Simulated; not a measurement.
Molecular dynamics of RbZnBP$_{2}$O$_{8}$

input.yaml

```yaml
accuracy: low
crystal:
  lattice:
    - [7.439, 0.0, 0.0]
    - [-1.784586, 7.427622, 0.0]
    - [-1.598141, -4.281287, 6.396237]
  atoms:
    - { symbol: Rb, position: [0.24268046, 0.63729103, 0.50989156] }
    - { symbol: Rb, position: [0.72966074, 0.37307184, 0.57299665] }
    - { symbol: Zn, position: [0.18482086, 0.26415848, 0.74425832] }
    - { symbol: Zn, position: [0.81203494, 0.70336006, 0.22742888] }
    - { symbol: B, position: [0.29262158, 0.06644974, 0.04484059] }
    - { symbol: B, position: [0.71556471, 0.92639846, 0.9143352] }
    - { symbol: P, position: [0.46798432, 0.79356122, 0.08914236] }
    - { symbol: P, position: [0.55055067, 0.21231829, 0.90164277] }
    - { symbol: P, position: [0.04680159, 0.10091116, 0.26466104] }
    - { symbol: P, position: [0.95280199, 0.89665988, 0.70054598] }
    - { symbol: O, position: [0.02853246, 0.87414163, 0.19918079] }
    - { symbol: O, position: [0.95103748, 0.11577996, 0.74573156] }
    - { symbol: O, position: [0.11048494, 0.27929537, 0.49546242] }
    - { symbol: O, position: [0.926031, 0.72143614, 0.4817701] }
    - { symbol: O, position: [0.44711001, 0.24700712, 0.05917489] }
    - { symbol: O, position: [0.58428903, 0.78344724, 0.93617172] }
    - { symbol: O, position: [0.20562927, 0.2035095, 0.19339922] }
    - { symbol: O, position: [0.78753824, 0.80612019, 0.75918541] }
    - { symbol: O, position: [0.62310899, 0.02826879, 0.81974321] }
    - { symbol: O, position: [0.40229237, 0.99384092, 0.16590837] }
    - { symbol: O, position: [0.40319882, 0.1674559, 0.70534958] }
    - { symbol: O, position: [0.629612, 0.86294287, 0.30397485] }
    - { symbol: O, position: [0.85395052, 0.08923962, 0.11520733] }
    - { symbol: O, position: [0.15399777, 0.90556849, 0.84040371] }
    - { symbol: O, position: [0.72525901, 0.41816544, -0.01518335] }
    - { symbol: O, position: [0.28788505, 0.57930935, 0.9802078] }
basis:
  ecutwfc: 420.0
kpoints:
  mp_grid: { grid: [1, 2, 2] }
hamiltonian:
  xc: pbe
scf:
  occupations: { method: fermi_dirac, width: 0.05 }
  lower_state_search: "off"
md:
  timestep: 1
  n_steps: 140
  ensemble: nvt_langevin
  temperature: 1440.0
  initial_velocities: maxwell_boltzmann
  seed: 9915
  friction: 0.01
```

Run as:

```bash
$ dft run input.yaml --threads 1 --pin off --max-ram 3072MiB --backend cpu --events-out ev --progress --plain --runs-dir out
```

It goes on from the last frame of an earlier run, with new velocities.

Output, in part (step lines):

```
md step     0: t =     0.00 fs  T =  1384.6 K  F+E_penalty+E_count = -25601.52593544 eV  E_kin = 4.653360 eV  (9 SCF iters)
md step     1: t =     1.00 fs  T =  1375.1 K  F+E_penalty+E_count = -25601.52772463 eV  E_kin = 4.621249 eV  (9 SCF iters)
md step     2: t =     2.00 fs  T =  1290.3 K  F+E_penalty+E_count = -25601.39896913 eV  E_kin = 4.336372 eV  (9 SCF iters)
md step     3: t =     3.00 fs  T =  1231.3 K  F+E_penalty+E_count = -25601.17076404 eV  E_kin = 4.138168 eV  (9 SCF iters)
md step     4: t =     4.00 fs  T =  1166.5 K  F+E_penalty+E_count = -25600.89232502 eV  E_kin = 3.920197 eV  (9 SCF iters)
md step     5: t =     5.00 fs  T =  1039.3 K  F+E_penalty+E_count = -25600.61126441 eV  E_kin = 3.492924 eV  (7 SCF iters)
md step     6: t =     6.00 fs  T =  1003.9 K  F+E_penalty+E_count = -25600.38186608 eV  E_kin = 3.373719 eV  (7 SCF iters)
md step     7: t =     7.00 fs  T =   968.1 K  F+E_penalty+E_count = -25600.25509081 eV  E_kin = 3.253643 eV  (7 SCF iters)
[... lines left out ...]
md step   140: t =   140.00 fs  T =  1417.4 K  F+E_penalty+E_count = -25600.21373631 eV  E_kin = 4.763518 eV  (9 SCF iters)
```

The steps, from the saved trajectory:

```csv
time (fs),T (K),potential energy less start (eV)
0.0,1385,0.000
4.0,1166,0.634
8.0,981,1.274
12.0,1176,0.727
16.0,1169,0.777
20.0,1072,1.155
24.0,1239,0.863
28.0,1387,0.523
32.0,1502,0.807
36.0,1500,0.923
40.0,1418,0.957
44.0,1306,1.318
48.0,1183,1.842
52.0,1110,2.214
56.0,1215,2.556
60.0,1220,2.433
64.0,1385,1.771
68.0,1499,1.523
72.0,1580,1.620
76.0,1494,1.805
80.0,1435,1.987
84.0,1511,1.857
88.0,1466,1.548
92.0,1621,1.385
96.0,1471,1.605
100.0,1338,1.830
104.0,1366,1.483
108.0,1364,1.454
112.0,1182,2.065
116.0,1330,2.271
120.0,1387,2.422
124.0,1112,2.776
128.0,1193,2.386
132.0,1237,2.130
136.0,1254,1.945
140.0,1417,1.312
```

The run went to its last step. A run of 0.14 ps of so small a system gives no equilibrium averages. Limits of this set-up: coarse k mesh, low accuracy level.

Mean squared displacements from the first frame to the last, about the centre of mass: Rb 0.52 Å², Zn 0.37 Å², B 0.15 Å², P 0.11 Å², O 0.22 Å².

Last frame:

```xyz
26
Lattice="7.4390 0.0000 0.0000 -1.7846 7.4276 0.0000 -1.5981 -4.2813 6.3962" Properties=species:S:1:pos:R:3
Rb 0.614 2.798 2.939
Rb 3.738 -0.102 3.966
Zn -0.140 -0.720 4.422
Zn 4.213 4.049 1.953
B 1.839 0.160 0.754
B 1.929 2.870 5.698
P 1.555 5.318 0.553
P 2.137 -2.293 6.056
P -0.619 -0.353 1.613
P 4.602 3.559 4.667
O -2.040 5.663 1.365
O 5.866 -2.491 4.805
O -0.901 0.197 3.037
O 5.196 3.189 3.300
O 2.810 1.241 0.697
O 0.990 1.711 5.921
O 0.763 0.535 1.479
O 3.103 2.725 4.740
O 2.817 -3.400 5.220
O 0.839 6.407 1.320
O 1.425 -1.490 4.885
O 2.380 4.255 1.483
O 5.809 0.297 0.613
O -1.958 2.944 5.780
O 4.809 2.783 0.525
O -0.796 0.092 6.092
```

Time of the run: 19 min on 1 thread of Arm Neoverse V2 (shared host), peak memory 0.72 GiB.
